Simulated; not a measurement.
# TiCo3: how settings move the results

Aim, for TiCo3: see how the k-point mesh shifted by half a step moves the results.

Computed with an electronic-structure code (DFT r2SCAN, scalar-relativistic, plane waves, PAW, unless a step's input says otherwise).

1 further run of the same task is left out (it didn't finish).

## Step 1: The starting structure

It takes space group Pm-3m (No. 221, cubic). Conventional cell: a = 3.614 Å, b = 3.614 Å, c = 3.614 Å, α = 90.00°, β = 90.00°, γ = 90.00°. Ti (site symmetry m-3m) is surrounded by 12 Co at 2.56 Å. Around Co (site symmetry 4/mmm) lie 4 Ti at 2.56 Å and 8 Co at 2.56 Å.

As a file:

```cif
data_structure
_symmetry_space_group_name_H-M 'P 1'
_symmetry_Int_Tables_number 1
_cell_length_a 3.6140
_cell_length_b 3.6140
_cell_length_c 3.6140
_cell_angle_alpha 90.000
_cell_angle_beta 90.000
_cell_angle_gamma 90.000
_cell_volume 47.20
loop_
_atom_site_label
_atom_site_type_symbol
_atom_site_fract_x
_atom_site_fract_y
_atom_site_fract_z
_atom_site_occupancy
Ti1 Ti 0.00000 0.00000 0.00000 1
Co1 Co 0.00000 0.50000 0.50000 1
Co2 Co 0.50000 0.00000 0.50000 1
Co3 Co 0.50000 0.50000 0.00000 1
```

Source of the structure: the Crystallography Open Database. It is taken as it stands there.

## Step 2: The base input

input.yaml reads:

```yaml
crystal:
  lattice:
    - [3.614, 0.0, 0.0]
    - [0.0, 3.614, 0.0]
    - [0.0, 0.0, 3.614]
  atoms:
    - { symbol: Ti, position: [0.0, 0.0, 0.0], spin: -0.76 }
    - { symbol: Co, position: [0.0, 0.5, 0.5], spin: 1.46 }
    - { symbol: Co, position: [0.5, 0.0, 0.5], spin: 1.46 }
    - { symbol: Co, position: [0.5, 0.5, 0.0], spin: 1.46 }
basis:
  ecutwfc: 500
kpoints:
  mp_grid: { grid: [12, 12, 12] }
hamiltonian:
  xc: r2scan
scf:
  occupations: { method: gaussian, width: 0.1 }
output:
  forces: true
  stress: true
  eigenvalues: true
  populations: true
  write_density: true
  write_potential: true
  elf: true
  volumetric_format: npy
magnetization:
  spin_polarized: true
```


## Step 3: K-point mesh shifted by half a step set to 6×6×6

input.yaml reads:

```yaml
crystal:
  lattice:
    - [3.614, 0.0, 0.0]
    - [0.0, 3.614, 0.0]
    - [0.0, 0.0, 3.614]
  atoms:
    - { symbol: Ti, position: [0.0, 0.0, 0.0], spin: -0.74 }
    - { symbol: Co, position: [0.0, 0.5, 0.5], spin: 1.48 }
    - { symbol: Co, position: [0.5, 0.0, 0.5], spin: 1.48 }
    - { symbol: Co, position: [0.5, 0.5, 0.0], spin: 1.48 }
basis:
  ecutwfc: 500
kpoints:
  mp_grid: { grid: [6, 6, 6], shift: [0.5, 0.5, 0.5] }
hamiltonian:
  xc: r2scan
scf:
  occupations: { method: gaussian, width: 0.1 }
output:
  forces: true
  stress: true
  eigenvalues: true
  populations: true
magnetization:
  spin_polarized: true
```

Run with:

```
$ dft run input.yaml --threads 1 --pin off --max-ram 2560MiB --backend cpu --events-out ev --progress --plain --runs-dir out
```

Output (excerpt; [...] marks lines left out):

```text
Warning: RAYON_NUM_THREADS=1 ignored (pool sized by the plan → 1); use --threads N
[...]
Pseudopotentials: kind: paw
Pseudopotential: Ti, paw, valence charge 12, recommended cutoff 500 eV (meta_gga), Ti.paw
Pseudopotential: Co, paw, valence charge 17, recommended cutoff 500 eV (meta_gga), Co.paw
Functional definition: r2SCAN
[...]
Crystal: 4 atoms, lattice volume = 47.202 Å³
Basis set: ecut = 500 eV, 1213 PW (Γ), exchange–correlation on 108×108×108 points (64 copies of the dense FFT grid, shifted against one another)
Bands: 41, of which v1, the nominal top of the filled ones, is band 32 counted from 1 (31 counted from 0)
Symmetry: 48 space group operations
Space group: Pm-3m (ITA 221), of the structure as read, at distance tolerance 3.6e-5 Å
Magnetic group: BNS 221.92 (UNI 1594), of the structure as read, at distance tolerance 3.6e-5 Å
k-points: 10 of 216
[...]
Starting moments: Σ|m| = 5.18 μB on 4 of 4 sites
[...]
SCF iter   1: F=—  HF=-17898.070909 eV  |F-HF|=—  |Δ(HF+E_count)|=         —  Δρ=6.20e-2 (↑4.11e-2 ↓6.20e-2)  dr2=3.11e0  dr2_τ=2.78e-2  dr2_m=9.19e-2  M=3.075 μB ∫|m|=4.818 μB  β_m=1.00  ethr=3.10e-3  ⟨swp⟩=5.4  Hψ=2527  notcnv=0
[...]
spin=Collinear: Resta preconditioning applied to the charge; magnetization (m = ρ↑ − ρ↓) channel mixes plain (no charge-response kernel on spin).
[...]
spin=Collinear: Kerker preconditioning applied to the charge; magnetization (m = ρ↑ − ρ↓) channel mixes plain (no charge-response kernel on spin).
[...]
this state was not tested for a lower state beside it, because the mixer in use, unlike msr1, does not test its closes by its own steps (another_mixer; see scf.mixing.algorithm and scf.lower_state_search)
SCF converged after 20 iterations
Magnetization: 2.9234 μB (32.9617 up, 30.0383 down)
Absolute magnetization: 5.3402 μB (∫|ρ↑−ρ↓|, with the PAW one-centre terms)
Spin contamination: 0.4869 ħ² per cell (⟨S²⟩ above its minimum at these occupations)
Per-site moments (μB) at R_I (Å): [(-0.6565017536495745, 1.0541371117233753), (1.3609752545201428, 1.0541371117233753), (1.3609752545201437, 1.0541371117233753), (1.3609752545201406, 1.0541371117233753)]
Free energy (F): -17899.684047 eV
[...]
E sigma→0 (E₀):  -17899.674057 eV
Entropy (-TS):   -0.019979 eV (-4.995 meV/atom)
Fermi energy:    17.937290 eV
[...]
--- Forces (eV/Å), atoms counted from 1 ---
  atom   1  Ti    -0.00000000     0.00000000    -0.00000000
  atom   2  Co     0.00000000     0.00000000     0.00000000
  atom   3  Co     0.00000000    -0.00000000     0.00000000
  atom   4  Co     0.00000000     0.00000000    -0.00000000
[...]
--- Stress (GPa, compression-positive) ---
       -4.175016       0.000000      -0.000000
        0.000000      -4.175016       0.000000
        0.000000       0.000000      -4.175016
  P = ⅓ Tr σ = -4.1750 GPa (-41.750 kbar)
--- Band table (eV; the first three rows and the last of 20) ---
[...]
--- Löwdin populations: 4 sites ---
  site symbol       q [e]    m [muB]
     0     Ti     11.8835    -0.9153
     1     Co     16.7629     1.3668
     2     Co     16.7629     1.3668
     3     Co     16.7629     1.3668
  spilling = 0.013140 (of n_electrons = 63.000000)
```

Wall time 33 s (1 thread of Intel Xeon at 2.50GHz (Skylake/Cascade Lake), shared host); peak memory 0.49 GiB.

Read-out: -4474.9185 eV/atom at zero smearing, pressure -4.18 GPa and no gap on the mesh. Site moments in spheres: Ti -0.66, Co +1.36 (×3) μB; cell moment 2.92 μB. The log warns that the state wasn't tested for a lower one.

## Step 4: K-point mesh shifted by half a step: 8×8×8

input.yaml, as its differences from that of step 3:

```diff
@@ -13,3 +13,3 @@
 kpoints:
-  mp_grid: { grid: [6, 6, 6], shift: [0.5, 0.5, 0.5] }
+  mp_grid: { grid: [8, 8, 8], shift: [0.5, 0.5, 0.5] }
 hamiltonian:
```

Run with:

```
$ dft run input.yaml --threads 1 --pin off --max-ram 2560MiB --backend cpu --events-out ev --progress --plain --runs-dir out
```

Output:

```text
Warning: RAYON_NUM_THREADS=1 ignored (pool sized by the plan → 1); use --threads N
Engine: dft, x86_64-unknown-linux-gnu
[... 4 set-up lines as earlier in the session ...]
  parameter k0 = 0.174
  parameter k1 = 0.065
  parameter a1 = 4.9479
  exchange = r2scan_x(k0 = k0, k1 = k1, a1 = a1)
  correlation = r2scan_c
Crystal: 4 atoms, lattice volume = 47.202 Å³
Basis set: ecut = 500 eV, 1213 PW (Γ), exchange–correlation on 108×108×108 points (64 copies of the dense FFT grid, shifted against one another)
Bands: 41, of which v1, the nominal top of the filled ones, is band 32 counted from 1 (31 counted from 0)
[... 2 set-up lines as earlier in the session ...]
Magnetic group: BNS 221.92 (UNI 1594), of the structure as read, at distance tolerance 3.6e-5 Å
k-points: 20 of 512
Non-local potential: Ti, projectors of the file, l = 0: 3, l = 1: 2, l = 2: 3, l = 3: 1
Non-local potential: Co, projectors of the file, l = 0: 3, l = 1: 2, l = 2: 3, l = 3: 1
PAW form: soft (Blöchl's): semilocal exchange-correlation on the pseudo side does not see the compensation charge
PAW frozen core: Ti, regenerated for the run's functional (the file was generated under x = pbe(κ = 0.804, μ = 0.2195149727645171), c = pbe(β = 0.06672455060314922))
PAW frozen core: Co, regenerated for the run's functional (the file was generated under x = pbe(κ = 0.804, μ = 0.2195149727645171), c = pbe(β = 0.06672455060314922))
PAW one-centre angular grid: Ti, 590 points (default); XC on 160 Gauss nodes
PAW one-centre angular grid: Co, 590 points (default); XC on 160 Gauss nodes
Initial density: superposition of atomic densities (chi_scale 0.1, normalization cell)
Starting moments: Σ|m| = 5.18 μB on 4 of 4 sites
Initial wavefunctions: pseudopotential atomic-orbital guess
Functional: x = r2scan, c = r2scan; τ floored in thin density (d = 2e-4 eV/Å³)
SCF iter   1: F=—  HF=-17898.092611 eV  |F-HF|=—  |Δ(HF+E_count)|=         —  Δρ=6.33e-2 (↑4.06e-2 ↓6.33e-2)  dr2=3.17e0  dr2_τ=2.79e-2  dr2_m=9.93e-2  M=3.110 μB ∫|m|=4.831 μB  β_m=1.00  ethr=3.10e-3  ⟨swp⟩=5.5  Hψ=5051  notcnv=0
Mixer restart at iter 1: flushing history
preconditioner: auto → Kerker (q_TF=auto, 2.863 Å⁻¹)  [metal: Δε(μ)=0.055 eV  Ē_g=6.144 eV  σ=0.100 eV  W_gap=0.30  n_scr=18 (ndim 8)  ℏωp=30.1 eV  f_vac=0.000  D(μ)=3.80/eV (n_scr^D=32)]
spin=Collinear: Kerker preconditioning applied to the charge; magnetization (m = ρ↑ − ρ↓) channel mixes plain (no charge-response kernel on spin).
SCF iter   2: F=—  HF=-17897.396441 eV  |F-HF|=—  |Δ(HF+E_count)|=   6.96e-1  Δρ=2.53e-2 (↑2.05e-2 ↓2.53e-2)  dr2=9.02e-1  dr2_τ=1.92e-2  dr2_m=3.25e-2  M=3.027 μB ∫|m|=5.089 μB  β_m=1.00  ethr=3.10e-3  ⟨swp⟩=2.5  Hψ=2853  notcnv=0  defer=60  κ⁻¹=1.0e0(r=1)
SCF iter   3: F=—  HF=-17898.229861 eV  |F-HF|=—  |Δ(HF+E_count)|=   8.33e-1  Δρ=1.74e-2 (↑1.61e-2 ↓1.74e-2)  dr2=5.73e-1  dr2_τ=1.58e-3  dr2_m=2.31e-3  M=2.904 μB ∫|m|=5.172 μB  β_m=1.00  ethr=1.43e-3  ⟨swp⟩=2.1  Hψ=2023  notcnv=0  defer=61  κ⁻¹=4.8e-2(r=2)
SCF iter   4: F=—  HF=-17899.280720 eV  |F-HF|=—  |Δ(HF+E_count)|=    1.05e0  Δρ=1.15e-2 (↑1.15e-2 ↓8.93e-3)  dr2=2.37e-1  dr2_τ=3.58e-4  dr2_m=1.90e-3  M=2.796 μB ∫|m|=5.222 μB  β_m=1.00  ethr=9.10e-4  ⟨swp⟩=3.0  Hψ=2695  notcnv=0  defer=60  κ⁻¹=2.4e-2(r=3)
SCF iter   5: F=—  HF=-17899.669203 eV  |F-HF|=—  |Δ(HF+E_count)|=         —  Δρ=6.67e-3 (↑6.67e-3 ↓5.48e-3)  dr2=5.52e-2  dr2_τ=8.66e-4  dr2_m=2.52e-3  M=2.727 μB ∫|m|=5.275 μB  β_m=1.00  ethr=3.76e-4  ⟨swp⟩=2.3  Hψ=2823  notcnv=0  defer=64
Mixer restart at iter 5: flushing history
SCF iter   6: F=—  HF=-17899.670853 eV  |F-HF|=—  |Δ(HF+E_count)|=   1.65e-3  Δρ=4.67e-3 (↑4.67e-3 ↓4.58e-3)  dr2=3.41e-2  dr2_τ=3.69e-4  dr2_m=3.04e-4  M=2.726 μB ∫|m|=5.304 μB  β_m=1.00  ethr=8.77e-5  ⟨swp⟩=2.0  Hψ=2017  notcnv=0  defer=64  κ⁻¹=1.0e0(r=1)
SCF iter   7: F=—  HF=-17899.678828 eV  |F-HF|=—  |Δ(HF+E_count)|=   7.97e-3  Δρ=2.32e-3 (↑2.16e-3 ↓2.32e-3)  dr2=4.16e-3  dr2_τ=7.10e-5  dr2_m=1.89e-5  M=2.727 μB ∫|m|=5.371 μB  β_m=1.00  ethr=5.41e-5  ⟨swp⟩=2.0  Hψ=2696  notcnv=0  defer=64  κ⁻¹=3.7e-2(r=2)
SCF iter   8: F=—  HF=-17899.682045 eV  |F-HF|=—  |Δ(HF+E_count)|=   3.22e-3  Δρ=2.23e-3 (↑1.86e-3 ↓2.23e-3)  dr2=3.67e-3  dr2_τ=7.97e-5  dr2_m=2.61e-5  M=2.728 μB ∫|m|=5.377 μB  β_m=1.00  ethr=6.61e-6  ⟨swp⟩=1.1  Hψ=1642  notcnv=0  defer=64  κ⁻¹=2.5e-3(r=3)
SCF iter   9: F=—  HF=-17899.686787 eV  |F-HF|=—  |Δ(HF+E_count)|=   4.74e-3  Δρ=8.17e-4 (↑6.16e-4 ↓8.17e-4)  dr2=3.68e-4  dr2_τ=7.62e-6  dr2_m=2.79e-5  M=2.734 μB ∫|m|=5.390 μB  β_m=1.00  ethr=5.83e-6  ⟨swp⟩=2.0  Hψ=3189  notcnv=0  defer=64  κ⁻¹=1.1e-3(r=4)
SCF iter  10: F=—  HF=-17899.686777 eV  |F-HF|=—  |Δ(HF+E_count)|=   9.99e-6  Δρ=7.32e-4 (↑6.76e-4 ↓7.32e-4)  dr2=3.39e-4  dr2_τ=5.85e-6  dr2_m=2.89e-6  M=2.735 μB ∫|m|=5.398 μB  β_m=1.00  ethr=5.84e-7  ⟨swp⟩=2.0  Hψ=2904  notcnv=0  defer=64  κ⁻¹=5.8e-4(r=5)
SCF iter  11: F=—  HF=-17899.687463 eV  |F-HF|=—  |Δ(HF+E_count)|=   6.85e-4  Δρ=4.09e-4 (↑2.97e-4 ↓4.09e-4)  dr2=7.51e-5  dr2_τ=1.69e-6  dr2_m=2.06e-6  M=2.734 μB ∫|m|=5.397 μB  β_m=1.00  ethr=5.37e-7  ⟨swp⟩=2.0  Hψ=2898  notcnv=0  defer=64  κ⁻¹=3.0e-4(r=6)
SCF iter  12: F=—  HF=-17899.687675 eV  |F-HF|=—  |Δ(HF+E_count)|=   2.13e-4  Δρ=2.23e-4 (↑1.59e-4 ↓2.23e-4)  dr2=2.46e-5  dr2_τ=2.98e-7  dr2_m=6.06e-7  M=2.734 μB ∫|m|=5.393 μB  β_m=1.00  ethr=1.19e-7  ⟨swp⟩=2.0  Hψ=2903  notcnv=0  defer=64  κ⁻¹=1.6e-5(r=7)
SCF iter  13: F=—  HF=-17899.687738 eV  |F-HF|=—  |Δ(HF+E_count)|=   6.23e-5  Δρ=1.85e-4 (↑1.27e-4 ↓1.85e-4)  dr2=2.44e-5  dr2_τ=1.26e-7  dr2_m=6.99e-7  M=2.735 μB ∫|m|=5.391 μB  β_m=1.00  ethr=3.90e-8  ⟨swp⟩=2.0  Hψ=2912  notcnv=0  defer=64  κ⁻¹=2.5e-6(r=8)
SCF iter  14: F=—  HF=-17899.687755 eV  |F-HF|=—  |Δ(HF+E_count)|=   1.72e-5  Δρ=1.28e-4 (↑9.65e-5 ↓1.28e-4)  dr2=1.27e-5  dr2_τ=7.72e-8  dr2_m=1.50e-7  M=2.736 μB ∫|m|=5.392 μB  β_m=1.00  ethr=3.88e-8  ⟨swp⟩=1.4  Hψ=1656  notcnv=0  defer=64  κ⁻¹=4.7e-6(r=8)
SCF iter  15: F=—  HF=-17899.687765 eV  |F-HF|=—  |Δ(HF+E_count)|=   1.02e-5  Δρ=7.11e-5 (↑5.63e-5 ↓7.11e-5)  dr2=3.41e-6  dr2_τ=2.40e-8  dr2_m=4.44e-8  M=2.736 μB ∫|m|=5.392 μB  β_m=1.00  ethr=2.02e-8  ⟨swp⟩=1.9  Hψ=1961  notcnv=0  defer=64  κ⁻¹=1.4e-5(r=8)
SCF iter  16: F=—  HF=-17899.687773 eV  |F-HF|=—  |Δ(HF+E_count)|=   7.87e-6  Δρ=2.32e-5 (↑1.59e-5 ↓2.32e-5)  dr2=1.98e-7  dr2_τ=4.48e-9  dr2_m=2.46e-8  M=2.736 μB ∫|m|=5.392 μB  β_m=1.00  ethr=5.41e-9  ⟨swp⟩=2.0  Hψ=2891  notcnv=0  defer=64  κ⁻¹=5.4e-6(r=8)
SCF iter  17: F=—  HF=-17899.687773 eV  |F-HF|=—  |Δ(HF+E_count)|=   3.65e-7  Δρ=1.45e-5 (↑9.55e-6 ↓1.45e-5)  dr2=9.34e-8  dr2_τ=2.09e-9  dr2_m=5.09e-9  M=2.737 μB ∫|m|=5.392 μB  β_m=1.00  ethr=3.15e-10  ⟨swp⟩=2.5  Hψ=2981  notcnv=0  defer=64  κ⁻¹=9.6e-6(r=8)
SCF iter  18: F=—  HF=-17899.687773 eV  |F-HF|=—  |Δ(HF+E_count)|=   6.93e-8  Δρ=1.14e-5 (↑7.95e-6 ↓1.14e-5)  dr2=5.38e-8  dr2_τ=9.33e-10  dr2_m=1.94e-9  M=2.737 μB ∫|m|=5.392 μB  β_m=1.00  ethr=1.48e-10  ⟨swp⟩=2.0  Hψ=2214  notcnv=0  defer=64  κ⁻¹=1.0e-5(r=8)
SCF iter  19: F=—  HF=-17899.687774 eV  |F-HF|=—  |Δ(HF+E_count)|=   3.03e-7  Δρ=4.89e-6 (↑3.27e-6 ↓4.89e-6)  dr2=9.88e-9  dr2_τ=4.21e-10  dr2_m=9.70e-10  M=2.737 μB ∫|m|=5.392 μB  β_m=1.00  ethr=8.54e-11  ⟨swp⟩=2.1  Hψ=2920  notcnv=0  defer=64  κ⁻¹=3.2e-5(r=8)
SCF iter  20: F=—  HF=-17899.687774 eV  |F-HF|=—  |Δ(HF+E_count)|=   1.00e-8  Δρ=3.52e-6 (↑1.86e-6 ↓3.52e-6)  dr2=1.10e-8  dr2_τ=1.09e-10  dr2_m=4.30e-10  M=2.737 μB ∫|m|=5.392 μB  β_m=1.00  ethr=1.57e-11  ⟨swp⟩=2.1  Hψ=2929  notcnv=0  defer=64  κ⁻¹=8.0e-6(r=8)
SCF iter  21: F=-17899.687774 eV  HF=-17899.687774 eV  |F-HF|=1.73e-8  |Δ(HF+E_count)|=   3.18e-8  Δρ=3.80e-6 (↑1.83e-6 ↓3.80e-6)  dr2=1.66e-8  dr2_τ=9.91e-11  dr2_m=5.24e-10  M=2.737 μB ∫|m|=5.392 μB  ethr=1.57e-11  ⟨swp⟩=7.9  Hψ=5457  notcnv=0
SCF 1 converged in 21 iterations: F = -17899.687774 eV  dr2 = 1.66e-8
this state was not tested for a lower state beside it, because the mixer in use, unlike msr1, does not test its closes by its own steps (another_mixer; see scf.mixing.algorithm and scf.lower_state_search)
SCF converged after 21 iterations
Magnetization: 2.7367 μB (32.8683 up, 30.1317 down)
Absolute magnetization: 5.3953 μB (∫|ρ↑−ρ↓|, with the PAW one-centre terms)
Spin contamination: 0.5640 ħ² per cell (⟨S²⟩ above its minimum at these occupations)
Per-site moments (μB) at R_I (Å): [(-0.701711356147265, 1.0541371117233753), (1.3337351304477427, 1.0541371117233753), (1.3337351304477423, 1.0541371117233753), (1.3337351304477434, 1.0541371117233753)]
Free energy (F): -17899.687774 eV
Harris-Foulkes:  -17899.687774 eV  (|F-HF|=1.73e-8)
Internal energy: -17899.670716 eV  (E = F + TS)
E sigma→0 (E₀):  -17899.679245 eV
Entropy (-TS):   -0.017057 eV (-4.264 meV/atom)
Fermi energy:    17.946778 eV
--- Per-component energies (eV) ---
  E_band       = -960.749006
  E_kinetic    = 1641.878750
  E_local      = -9641.261641  (includes V_loc(G=0)·N_el)
  E_nonlocal   = 1374.281227
  E_hartree    = 4070.976757
  E_xc         = -567.687453
  E_vxc        = -825.716590  (∫ρ·V_xc dr)
  E_paw        = -5629.305958  (= ΣΔE_a)
  E_vpaw       = -1705.564146  (= ΣTr[D̂ρ^β])
  E_aug_tail   = 0.000199  (compensation charges beyond the density's cutoff)
  E_vtau       = 53.687548  (kinetic-family band-sum trace: ∫τ·v_τ [+ j·A + Jᵃ·Aᵃ] dr)
  E_ewald      = -9147.413523
  E_core_change = -1.139076  (= ΣΔE_core)
  E_smearing   = -0.017057  (= −TS)
  E_closure    = -0.000000  (closes the sum)
  Σ components = -17899.687774   (vs F -17899.687774, Δ=0.00e0)
--- Forces (eV/Å), atoms counted from 1 ---
  atom   1  Ti    -0.00000000     0.00000000    -0.00000000
  atom   2  Co     0.00000000     0.00000000     0.00000000
  atom   3  Co     0.00000000    -0.00000000     0.00000000
  atom   4  Co    -0.00000000    -0.00000000     0.00000000
  max |Σ_I F_I| component: 1.89e-28 eV/Å
--- Stress (GPa, compression-positive) ---
       -4.403929       0.000000       0.000000
       -0.000000      -4.403929       0.000000
        0.000000       0.000000      -4.403929
  P = ⅓ Tr σ = -4.4039 GPa (-44.039 kbar)
--- Band table (eV; the first three rows and the last of 40) ---
  k-point 0 ↑: bands = ["-81.8139", "-81.7784", "-81.7784", "-43.7132", "-43.7063", "-43.7063", "-43.5694", "-43.5694", "-43.5653", "-43.5433", "-43.5374", "-43.5374", "-40.8421", "-16.0476", "-16.0462", "-16.0462", "9.4665", "12.7520", "12.7520", "12.8767", "13.5536", "13.5602", "13.5602", "15.4825", "15.5627", "15.5627", "16.0819", "16.0819", "16.4871", "16.9570", "16.9570", "17.1064", "19.5603", "19.5603", "19.9100", "20.6182", "20.6182", "21.5563", "21.5563", "21.9254", "29.0976"]
  k-point 1 ↑: bands = ["-81.8115", "-81.7807", "-81.7784", "-43.7115", "-43.7004", "-43.6922", "-43.5751", "-43.5725", "-43.5628", "-43.5556", "-43.5405", "-43.5405", "-40.8392", "-16.0627", "-16.0474", "-16.0466", "9.8791", "12.8730", "12.9897", "13.0386", "13.6751", "13.7156", "13.7184", "15.3531", "15.6285", "15.6323", "15.9455", "16.0972", "16.3247", "16.4748", "16.5511", "17.0820", "18.3779", "19.4755", "19.5600", "19.9074", "20.7852", "21.1365", "22.7341", "22.7975", "28.9562"]
  k-point 2 ↑: bands = ["-81.8073", "-81.7849", "-81.7783", "-43.7039", "-43.6909", "-43.6729", "-43.5857", "-43.5826", "-43.5662", "-43.5612", "-43.5473", "-43.5447", "-40.8351", "-16.0849", "-16.0482", "-16.0473", "10.6543", "12.9525", "13.3159", "13.3960", "13.8877", "14.0221", "14.0290", "15.1242", "15.5881", "15.5934", "15.7088", "15.9247", "15.9299", "16.1094", "16.1973", "16.8759", "17.0728", "19.2321", "19.2742", "19.3960", "20.6352", "20.9820", "24.0839", "24.1338", "28.3664"]
  k-point 19 ↓: bands = ["-79.6328", "-79.6313", "-79.6313", "-41.7155", "-41.5863", "-41.5813", "-41.5813", "-41.5610", "-41.4267", "-41.4267", "-41.4257", "-41.3610", "-41.3610", "-16.9570", "-16.9555", "-16.9555", "13.0881", "13.2546", "13.2546", "13.9495", "16.6965", "16.7055", "16.7055", "16.8327", "16.8327", "16.9230", "16.9556", "17.0910", "17.0910", "17.3053", "17.3053", "17.4255", "19.0649", "19.2740", "19.2740", "20.0471", "20.0471", "20.4199", "20.7233", "20.7233", "25.9274"]
--- Löwdin populations: 4 sites ---
  site symbol       q [e]    m [muB]
     0     Ti     11.8719    -0.9941
     1     Co     16.7676     1.3411
     2     Co     16.7676     1.3411
     3     Co     16.7676     1.3411
  spilling = 0.013101 (of n_electrons = 63.000000)
```

It took 54 s on 1 thread of Intel Xeon at 2.50GHz (Skylake/Cascade Lake), shared host; peak memory 0.55 GiB.

This run gives -4474.9198 eV/atom at zero smearing, pressure -4.40 GPa and no gap on the mesh. Site moments in spheres: Ti -0.70, Co +1.33 (×3) μB; cell moment 2.74 μB. The log warns that the state wasn't tested for a lower one.

(Part 1 of 2 ends here.)
